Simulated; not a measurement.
# BH4NOSi: reading failed and doubtful runs

3 inputs were typed for BH4NOSi. Each is run as it stands; the log then has to tell whether the result can be used.

Computed with an electronic-structure code, Gaussian basis. Level: the settings change from run to run.

**1. The molecule**

An earlier PBE0-D4 in a triple-zeta def2 set relaxation fixed the geometry.

8 atoms, charge 0, spin multiplicity 1.

Atoms are counted from 1 here; the program's logs count them from 0.

Bond lengths: O1–B2 1.350 Å, O1–H5 0.962 Å, B2–N3 1.394 Å, B2–Si4 1.923 Å, N3–Si4 1.759 Å, N3–H6 1.009 Å, Si4–H7 1.488 Å, Si4–H8 1.488 Å. Angles: B2–O1–H5 113.7°, O1–B2–N3 139.4°, O1–B2–Si4 158.9°, N3–B2–Si4 61.6°, B2–N3–Si4 74.2°, B2–N3–H6 140.3°, Si4–N3–H6 145.5°, B2–Si4–N3 44.2°, B2–Si4–H7 125.7°, B2–Si4–H8 125.7°, N3–Si4–H7 115.8°, N3–Si4–H8 115.8°, H7–Si4–H8 108.5°.

**2. Attempt 1**

in.yaml reads:

```yaml
crystal:
  periodic: [false, false, false]
  atoms:
    - {symbol: O, position_ang: [0.885740, 1.819277, 0.641597]}
    - {symbol: B, position_ang: [0.390488, 0.624274, 0.253888]}
    - {symbol: N, position_ang: [-0.746869, 0.096627, -0.355293]}
    - {symbol: Si, position_ang: [0.303349, -1.276184, -0.028882]}
    - {symbol: H, position_ang: [0.299726, 2.559299, 0.456021]}
    - {symbol: H, position_ang: [-1.630762, 0.394726, -0.738904]}
    - {symbol: H, position_ang: [-0.221000, -2.275102, 0.940761]}
    - {symbol: H, position_ang: [0.811528, -2.000117, -1.224990]}
basis:
  gaussian: {orbitals: cc-pVTZ-DK}
hamiltonian: {xc: {name: B2PLYP}, dispersion: d2}
accuracy: high
```

Launch:

```bash
$ dft run in.yaml --threads 2 --pin off --events-out ev --progress --plain --max-ram 4352MiB
```

What it wrote:

```text
Error: YAML parse error: error: line 14 column 47: hamiltonian.dispersion: `d2` is not `none`, `rvv10`, `d3bj`, `d3bjatm`, `d4` or a map `{method: …, s8: …, a1: …, a2_bohr: …}` (numbers without units, a2 in bohr) or `{method: …, functional: …}`
  --> <input>:14:47
   |
12 | basis:
13 |   gaussian: {orbitals: cc-pVTZ-DK}
14 | hamiltonian: {xc: {name: B2PLYP}, dispersion: d2}
   |                                               ^ hamiltonian.dispersion: `d2` is not `none`, `rvv10`, `d3bj`, `d3bjatm`, `d4` or a map `{method: …, s8: …, a1: …, a2_bohr: …}` (numbers without units, a2 in bohr) or `{method: …, functional: …}`
15 | accuracy: high
   |
```

Run time: 0.05 s. Hardware: 2 threads of Arm Neoverse V1, shared host.

What is wrong: The program refused the input. d2 isn't among the dispersion terms that the program offers. To mend it, name d3bj, d3bjatm, d4 or rvv10, or leave the key out.

**3. Attempt 2**

in.yaml reads:

```yaml
crystal:
  periodic: [false, false, false]
  atoms:
    - {symbol: O, position_ang: [0.885740, 1.819277, 0.641597]}
    - {symbol: B, position_ang: [0.390488, 0.624274, 0.253888]}
    - {symbol: N, position_ang: [-0.746869, 0.096627, -0.355293]}
    - {symbol: Si, position_ang: [0.303349, -1.276184, -0.028882]}
    - {symbol: H, position_ang: [0.299726, 2.559299, 0.456021]}
    - {symbol: H, position_ang: [-1.630762, 0.394726, -0.738904]}
    - {symbol: H, position_ang: [-0.221000, -2.275102, 0.940761]}
    - {symbol: H, position_ang: [0.811528, -2.000117, -1.224990]}
basis:
  gaussian: {orbitals: aug-cc-pVDZ, fitting: {mean_field: cc-pVTZ-jkfit}}
hamiltonian: {xc: {name: HF}}
correlation: {active_space: {window: {electrons: 40, orbitals: 30}}}
output: {forces: true}
```

Launched as before.

What it wrote:

```text
Functional definition: HF
  name "HF"
  cite "Fock, Z. Phys. 61, 126 (1930) doi:10.1007/BF01340294"
  parent pbe
  exchange = exact_x
  correlation = 0
478 factors; integrals over basis functions are off by at most 2.5e-1 eV
mean field evaluation 1: about -12112.8267 eV, gradient 4.7e1 eV
mean field evaluation 2: about -12116.1793 eV, gradient 2.8e1 eV
mean field evaluation 4: about -12117.8094 eV, gradient 9.5e-1 eV
mean field -12117.81282220 eV, -445.3214074675 hartree, gradient 3.0e-6 eV, S^2 0.000000; 0 other end points of the search recorded, 0 dependent functions left out
reference -12117.81282220 eV, -445.3214074675 hartree; 19, 19 occupied and 113, 113 virtual orbitals, 478 factors
Error: 40 electrons in 30 orbitals form no window around the highest filled level of the reference
```

It took 0.45 s on 2 threads of Arm Neoverse V1, shared host.

Diagnosis: It ended in an error. The active space doesn't fit the electrons. Cure: choose a window whose electrons and orbitals fit the reference.

**4. Attempt 3**

in.yaml reads:

```yaml
crystal:
  periodic: [false, false, false]
  atoms:
    - {symbol: O, position_ang: [0.885740, 1.819277, 0.641597]}
    - {symbol: B, position_ang: [0.390488, 0.624274, 0.253888]}
    - {symbol: N, position_ang: [-0.746869, 0.096627, -0.355293]}
    - {symbol: Si, position_ang: [0.303349, -1.276184, -0.028882]}
    - {symbol: H, position_ang: [0.299726, 2.559299, 0.456021]}
    - {symbol: H, position_ang: [-1.630762, 0.394726, -0.738904]}
    - {symbol: Xx, position_ang: [-0.221000, -2.275102, 0.940761]}
    - {symbol: H, position_ang: [0.811528, -2.000117, -1.224990]}
basis:
  gaussian: {orbitals: def2-SVPD, fitting: {mean_field: cc-pVTZ-jkfit}}
hamiltonian: {xc: {name: wPBEh}}
accuracy: high
output: {forces: true}
```

Same command.

What it wrote:

```text
Error: YAML parse error: error: line 10 column 16: `Xx` is not an element symbol (H … Og, case-exact)
  --> <input>:10:16
   |
 8 |     - {symbol: H, position_ang: [0.299726, 2.559299, 0.456021]}
 9 |     - {symbol: H, position_ang: [-1.630762, 0.394726, -0.738904]}
10 |     - {symbol: Xx, position_ang: [-0.221000, -2.275102, 0.940761]}
   |                ^ `Xx` is not an element symbol (H … Og, case-exact)
11 |     - {symbol: H, position_ang: [0.811528, -2.000117, -1.224990]}
12 | basis:
   |
```

Wall time 0.05 s (2 threads of Arm Neoverse V1, shared host).

Diagnosis: The program refused the input. An element symbol is wrong. Fix: correct the symbol.

**5. Summary**

| attempt | level | ended | cause | time |
| --- | --- | --- | --- | --- |
| 1 | B2PLYP/cc-pVTZ-DK | refused | d2 isn't among the dispersion terms that the program offers | 0.05 s |
| 2 | HF/aug-cc-pVDZ | stopped by an error | the active space doesn't fit the electrons | 0.45 s |
| 3 | wPBEh/def2-SVPD | refused | an element symbol is wrong | 0.05 s |

2 refused, 1 stopped by an error. A refusal costs next to no computing time.
